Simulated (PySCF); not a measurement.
# BiCl3 (bismuth trichloride) at PBE/def2-SVP (core potential)

What is the vertical singlet–triplet gap of BiCl3 (bismuth trichloride) at PBE/def2-SVP (core potential)? The job is set up through a Python script.

The calculation is run with PySCF 2.14.0.

4 further runs of the same task are left out: 4 set aside as unsound or not needed.

## 1. Starting point

BiCl3: 4 atoms, total charge 0, spin state singlet. As SMILES, `[Cl][Bi]([Cl])[Cl]`. Geometry: relaxed at PBE0-D4/def2-TZVP.

Bond lengths: Cl1–Bi2 2.424 Å, Bi2–Cl3 2.424 Å, Bi2–Cl4 2.424 Å. Angles: Cl1–Bi2–Cl3 98.0°, Cl1–Bi2–Cl4 98.0°, Cl3–Bi2–Cl4 98.0°.

## 2. A single-point energy at PBE/def2-SVP (core potential)

start.xyz reads:

```xyz
4

Cl     1.048500     0.476400     1.795200
Bi    -0.804600    -0.088800     0.338600
Cl     0.199100    -2.002000    -0.760200
Cl    -0.387500     1.554100    -1.393900
```

calc.py reads:

```python
from pyscf import gto, dft

mol = gto.Mole()
mol.atom = 'start.xyz'
mol.verbose = 4
mol.basis = 'def2-svp'
mol.max_memory = 1860
mol.ecp = {'Bi': 'def2-svp'}
mol.charge = 0
mol.spin = 0
mol.build()

myscf = dft.RKS(mol, xc='pbe')
myscf.conv_tol = 1e-10
myscf.grids.level = 5
myscf.kernel()
if not myscf.converged:
    myscf = myscf.newton().run(myscf.mo_coeff, myscf.mo_occ)

e_final = myscf.e_tot
print(f'total energy: {e_final:.8f} hartree')
```

Started as:

```bash
$ OMP_NUM_THREADS=1 python calc.py
```

What it wrote:

```text
PySCF version 2.14.0

[INPUT] num. atoms = 4
[INPUT] num. electrons = 74
[INPUT] charge = 0
[INPUT] spin (= nelec alpha-beta = 2S) = 0
[INPUT] symmetry False subgroup None
[INPUT] Mole.unit = angstrom
[INPUT] Symbol           X                Y                Z      unit          X                Y                Z       unit  Magmom
[INPUT]  1 Cl     1.048500000000   0.476400000000   1.795200000000 AA    1.981377841606   0.900265525743   3.392436338819 Bohr   0.0
[INPUT]  2 Bi    -0.804600000000  -0.088800000000   0.338600000000 AA   -1.520473639825  -0.167807679861   0.639861265778 Bohr   0.0
[INPUT]  3 Cl     0.199100000000  -2.002000000000  -0.760200000000 AA    0.376244471401  -3.783231701379  -1.436569799894 Bohr   0.0
[INPUT]  4 Cl    -0.387500000000   1.554100000000  -1.393900000000 AA   -0.732268873269   2.936823370187  -2.634089245031 Bohr   0.0

nuclear repulsion = 381.458221524498
number of shells = 34
number of NR pGTOs = 169
number of NR cGTOs = 80
basis = def2-svp
ecp = {'Bi': 'def2-svp'}

******** <class 'pyscf.dft.rks.RKS'> ********
method = RKS
initial guess = minao
damping factor = 0
level_shift factor = 0
DIIS = <class 'pyscf.scf.diis.CDIIS'>
diis_start_cycle = 1
diis_space = 8
diis_damp = 0
SCF conv_tol = 1e-10
SCF conv_tol_grad = None
SCF max_cycles = 50
direct_scf = True
direct_scf_tol = 1e-13
XC library pyscf.dft.libxc version 7.0.0
    S. Lehtola, C. Steigemann, M. J.T. Oliveira, and M. A.L. Marques.,  SoftwareX 7, 1–5 (2018)
XC functionals = pbe
    J. P. Perdew, K. Burke, and M. Ernzerhof.,  Phys. Rev. Lett. 77, 3865 (1996)
    J. P. Perdew, K. Burke, and M. Ernzerhof.,  Phys. Rev. Lett. 78, 1396 (1997)
    J. P. Perdew, K. Burke, and M. Ernzerhof.,  Phys. Rev. Lett. 77, 3865 (1996)
    J. P. Perdew, K. Burke, and M. Ernzerhof.,  Phys. Rev. Lett. 78, 1396 (1997)
radial grids:
    Treutler-Ahlrichs [JCP 102, 346 (1995); DOI:10.1063/1.469408] (M4) radial grids

becke partition: Becke, JCP 88, 2547 (1988); DOI:10.1063/1.454033
pruning grids: <function nwchem_prune>
grids dens level: 5
symmetrized grids: False
atomic radii adjust function: <function treutler_atomic_radii_adjust>
small_rho_cutoff = 0
Set gradient conv threshold to 1e-05
Initial guess from minao.
tot grids = 179096
init E= -1568.16596528085
  HOMO = -0.653652104819656  LUMO = -0.599161301781008  gap/eV = 1.48277
cycle= 1 E= -1592.05850410296  delta_E= -23.9  |g|= 2.77  |ddm|= 13.5
  HOMO = 0.11537058937521  LUMO = 0.214931806087035  gap/eV = 2.70920
cycle= 2 E= -1590.08711793583  delta_E= 1.97  |g|= 4.37  |ddm|= 9.46
  HOMO = -0.222956276974709  LUMO = -0.00529104586056281  gap/eV = 5.92297
cycle= 3 E= -1594.19645945622  delta_E= -4.11  |g|= 0.671  |ddm|=  5.3
  HOMO = -0.252615567067951  LUMO = -0.104323080491005  gap/eV = 4.03524
cycle= 4 E= -1594.33500045952  delta_E= -0.139  |g|= 0.37  |ddm|= 1.63
  HOMO = -0.275441196198535  LUMO = -0.105501984509196  gap/eV = 4.62428
cycle= 5 E= -1594.38401040187  delta_E= -0.049  |g|= 0.0478  |ddm|= 0.543
  HOMO = -0.267898541758514  LUMO = -0.0974125111869999  gap/eV = 4.63916
cycle= 6 E= -1594.38454918687  delta_E= -0.000539  |g|= 0.014  |ddm|= 0.0957
  HOMO = -0.268490613369918  LUMO = -0.0978477318262216  gap/eV = 4.64343
cycle= 7 E= -1594.38460583803  delta_E= -5.67e-05  |g|= 0.00172  |ddm|= 0.0193
  HOMO = -0.268554045265364  LUMO = -0.0979256132196103  gap/eV = 4.64304
cycle= 8 E= -1594.38460664436  delta_E= -8.06e-07  |g|= 0.000346  |ddm|= 0.0026
  HOMO = -0.268550701351285  LUMO = -0.0979236830043029  gap/eV = 4.64300
cycle= 9 E= -1594.384606681  delta_E= -3.66e-08  |g|= 0.0001  |ddm|= 0.000437
  HOMO = -0.268552806739578  LUMO = -0.0979222832602887  gap/eV = 4.64309
cycle= 10 E= -1594.38460668336  delta_E= -2.36e-09  |g|= 6.21e-05  |ddm|= 0.000216
  HOMO = -0.268553688033955  LUMO = -0.0979218007034163  gap/eV = 4.64313
cycle= 11 E= -1594.38460668477  delta_E= -1.41e-09  |g|= 3.35e-06  |ddm|= 0.000101
  HOMO = -0.268553617475607  LUMO = -0.0979215122638326  gap/eV = 4.64314
cycle= 12 E= -1594.38460668478  delta_E= -5.68e-12  |g|= 6.98e-07  |ddm|= 7.87e-06
  HOMO = -0.268553561537937  LUMO = -0.0979215110035114  gap/eV = 4.64313
Extra cycle  E= -1594.38460668478  delta_E= 6.82e-13  |g|= 5.15e-07  |ddm|= 2.3e-06
converged SCF energy = -1594.38460668478
total energy: -1594.38460668 hartree
```

It took 14 s on 1 thread of Arm Neoverse V2, shared host; peak memory 0.42 GiB.

## 3. The triplet

mol.xyz reads:

```xyz
4

Cl     1.048500     0.476400     1.795200
Bi    -0.804600    -0.088800     0.338600
Cl     0.199100    -2.002000    -0.760200
Cl    -0.387500     1.554100    -1.393900
```

calc.py reads:

```python
from pyscf import gto, dft

system = gto.M(
    atom='mol.xyz',
    ecp={'Bi': 'def2-svp'},
    charge=0,
    verbose=4,
    max_memory=1860,
    basis='def2-svp',
    spin=2,
)

calc0 = dft.UKS(system)
calc0.xc = 'pbe'
calc0.grids.level = 5
calc0.conv_tol = 1e-10
calc0.kernel()
if not calc0.converged:
    calc0 = calc0.newton().run(calc0.mo_coeff, calc0.mo_occ)

e_tot = calc0.e_tot
print(f'total energy: {e_tot:.8f} hartree')
```

Started as:

```bash
$ OMP_NUM_THREADS=1 python calc.py
```

What it wrote:

```text
PySCF version 2.14.0

[INPUT] num. atoms = 4
[INPUT] num. electrons = 74
[INPUT] charge = 0
[INPUT] spin (= nelec alpha-beta = 2S) = 2
[INPUT] symmetry False subgroup None
[INPUT] Mole.unit = angstrom
[INPUT] Symbol           X                Y                Z      unit          X                Y                Z       unit  Magmom
[INPUT]  1 Cl     1.048500000000   0.476400000000   1.795200000000 AA    1.981377841606   0.900265525743   3.392436338819 Bohr   0.0
[INPUT]  2 Bi    -0.804600000000  -0.088800000000   0.338600000000 AA   -1.520473639825  -0.167807679861   0.639861265778 Bohr   0.0
[INPUT]  3 Cl     0.199100000000  -2.002000000000  -0.760200000000 AA    0.376244471401  -3.783231701379  -1.436569799894 Bohr   0.0
[INPUT]  4 Cl    -0.387500000000   1.554100000000  -1.393900000000 AA   -0.732268873269   2.936823370187  -2.634089245031 Bohr   0.0

nuclear repulsion = 381.458221524498
number of shells = 34
number of NR pGTOs = 169
number of NR cGTOs = 80
basis = def2-svp
ecp = {'Bi': 'def2-svp'}

[... 39 lines left out ...]
[... the frontier-level lines of each cycle are left out ...]
[... 11 lines left out ...]
[... 11 lines left out ...]
[... 11 lines left out ...]
[... 11 lines left out ...]
[... 11 lines left out ...]
[... 11 lines left out ...]
[... 11 lines left out ...]
[... 11 lines left out ...]
[... 11 lines left out ...]
[... 5 lines left out ...]

cycle= 20 E= -1594.21515377837  delta_E= -1.07e-08  |g|= 1.87e-05  |ddm|= 0.00179


cycle= 21 E= -1594.21515377797  delta_E= 4.02e-10  |g|= 2.84e-05  |ddm|= 0.000546


cycle= 22 E= -1594.21515377863  delta_E= -6.58e-10  |g|= 1.21e-05  |ddm|= 0.00032


cycle= 23 E= -1594.21515377875  delta_E= -1.23e-10  |g|= 4.96e-06  |ddm|= 0.000185


cycle= 24 E= -1594.21515377878  delta_E= -2.84e-11  |g|= 1.84e-06  |ddm|= 4.19e-05


Extra cycle  E= -1594.2151537786  delta_E= 1.82e-10  |g|= 1.35e-05  |ddm|= 0.000112
converged SCF energy = -1594.2151537786  <S^2> = 2.0020798  2S+1 = 3.0013862
total energy: -1594.21515378 hartree
```

It took 63 s on 1 thread of Arm Neoverse V2, shared host; peak memory 0.43 GiB.

## 4. Results

Level: PBE/def2-SVP (core potential).

| quantity | value |
| --- | --- |
| singlet: total energy | -1594.38461 Eh |
| singlet: dipole moment | 3.68 D |
| singlet: HOMO energy | -7.31 eV |
| singlet: LUMO energy | -2.66 eV |
| singlet: HOMO–LUMO gap | 4.64 eV |
| triplet: total energy | -1594.21515 Eh |
| triplet: dipole moment | 1.89 D |
| triplet: HOMO energy (highest over α and β) | -2.73 eV |
| triplet: ⟨S²⟩ | 2.002 |
| vertical energy of the triplet above the singlet | 4.611 eV |

At this shape the triplet lies 4.61 eV (445 kJ/mol) above the singlet. Mulliken charges (singlet) run from -0.27 on Cl1 to +0.82 on Bi2; they depend strongly on the basis. Mulliken charges (triplet) run from -0.19 on Cl3 to +0.56 on Bi2.
